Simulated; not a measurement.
**Mg5ScI2: what a guessed cell relaxes into**

The task: take a trial cell of Mg5ScI2 to zero force and stress.

Program: an electronic-structure code. Level of theory: DFT PBE, scalar-relativistic, plane waves, PAW. These are calculated values, not measurements.

## 1. The system as given

Symmetry: P4/mmm, No. 123, tetragonal system. The conventional cell has a = 4.376 Å, b = 4.376 Å, c = 9.554 Å, α = 90.00°, β = 90.00°, γ = 90.00°. Mg (site symmetry 2mm) is surrounded by 6 Mg at 3.09 to 3.32 Å and 2 Sc at 3.16 Å and 4 I at 3.16 to 3.32 Å. Mg (site symmetry 4/mmm) is surrounded by 4 I at 3.09 Å and 8 Mg at 3.32 Å. Around Sc (site symmetry 4/mmm) lie 4 I at 3.09 Å and 8 Mg at 3.16 Å. I (site symmetry 4/mmm) is surrounded by 12 Mg at 3.09 to 3.32 Å. I (site symmetry 4/mmm) has 4 Sc at 3.09 Å and 8 Mg at 3.16 Å in its first shell of neighbours.

Structure file:

```cif
data_structure
_symmetry_space_group_name_H-M 'P4/mmm'
_symmetry_Int_Tables_number 123
_cell_length_a 4.3755
_cell_length_b 4.3755
_cell_length_c 9.5537
_cell_angle_alpha 90.000
_cell_angle_beta 90.000
_cell_angle_gamma 90.000
_cell_volume 182.91
loop_
_atom_site_label
_atom_site_type_symbol
_atom_site_symmetry_multiplicity
_atom_site_Wyckoff_symbol
_atom_site_fract_x
_atom_site_fract_y
_atom_site_fract_z
_atom_site_occupancy
Mg1 Mg 4 i 0.00000 0.50000 0.26113 1
Mg2 Mg 1 c 0.50000 0.50000 0.00000 1
Sc1 Sc 1 b 0.00000 0.00000 0.50000 1
I1 I 1 a 0.00000 0.00000 0.00000 1
I2 I 1 d 0.50000 0.50000 0.50000 1
```

The cell is invented: species swapped into a database cell of Al5CuW2 (P4/mmm, No. 123), with Mg on the Al sites, Sc on the Cu sites and I on the W sites. Lengths come from tabulated atomic sizes and are only a guess.

## 2. The guess as it stands, on a coarse mesh

Input file input.yaml:

```yaml
crystal:
  lattice:
    - [4.37551199, 0.0, 0.0]
    - [0.0, 4.37551199, 0.0]
    - [0.0, 0.0, 9.55371192]
  atoms:
    - { symbol: Mg, position: [0.0, 0.5, 0.26113299] }
    - { symbol: Mg, position: [0.5, 0.0, 0.73886701] }
    - { symbol: Mg, position: [0.5, 0.0, 0.26113299] }
    - { symbol: Mg, position: [0.0, 0.5, 0.73886701] }
    - { symbol: Mg, position: [0.5, 0.5, 0.0] }
    - { symbol: Sc, position: [0.0, 0.0, 0.5] }
    - { symbol: I, position: [0.0, 0.0, 0.0] }
    - { symbol: I, position: [0.5, 0.5, 0.5] }
basis:
  ecutwfc: 420
kpoints:
  mp_grid: { grid: [4, 4, 2] }
hamiltonian:
  xc: pbe
scf:
  occupations: { method: gaussian, width: 0.1 }
  lower_state_search: "off"
output:
  forces: true
  stress: true
  eigenvalues: true
```

The run is started by

```console
dft run input.yaml --threads 1 --pin off --max-ram 2560MiB --backend cpu --events-out ev --progress --plain --runs-dir out
```

The program printed, shortened:

```text
[...]
SCF converged after 8 iterations
Free energy (F): -26779.995386 eV
[...]
E sigma→0 (E₀):  -26779.982539 eV
Entropy (-TS):   -0.025694 eV (-3.212 meV/atom)
Fermi energy:    9.272763 eV
[...]
--- Forces (eV/Å), atoms counted from 1 ---
  atom   1  Mg     0.00000000     0.00000000    -0.56007989
  atom   2  Mg     0.00000000     0.00000000     0.56007989
  atom   3  Mg    -0.00000000     0.00000000    -0.56007989
  atom   4  Mg    -0.00000000     0.00000000     0.56007989
  atom   5  Mg    -0.00000000    -0.00000000    -0.00000000
  atom   6  Sc     0.00000000     0.00000000     0.00000000
  atom   7  I      0.00000000    -0.00000000    -0.00000000
  atom   8  I      0.00000000    -0.00000000    -0.00000000
[...]
--- Stress (GPa, compression-positive) ---
        2.920538       0.000000      -0.000000
        0.000000       2.920538      -0.000000
       -0.000000      -0.000000      11.259597
  P = ⅓ Tr σ = 5.7002 GPa (57.002 kbar)
--- Band table (eV; the first three rows and the last of 12) ---
[...]
```

Run time: 14 s. Hardware: 1 thread of Intel Xeon at 2.50GHz (Skylake/Cascade Lake), shared host; peak memory 0.48 GiB.

The probe gives pressure 5.7 GPa, largest force 0.56 eV/Å, gap on this mesh none (metal). A cheap, loose relaxation comes first.

(Continued in part 2 of 3.)
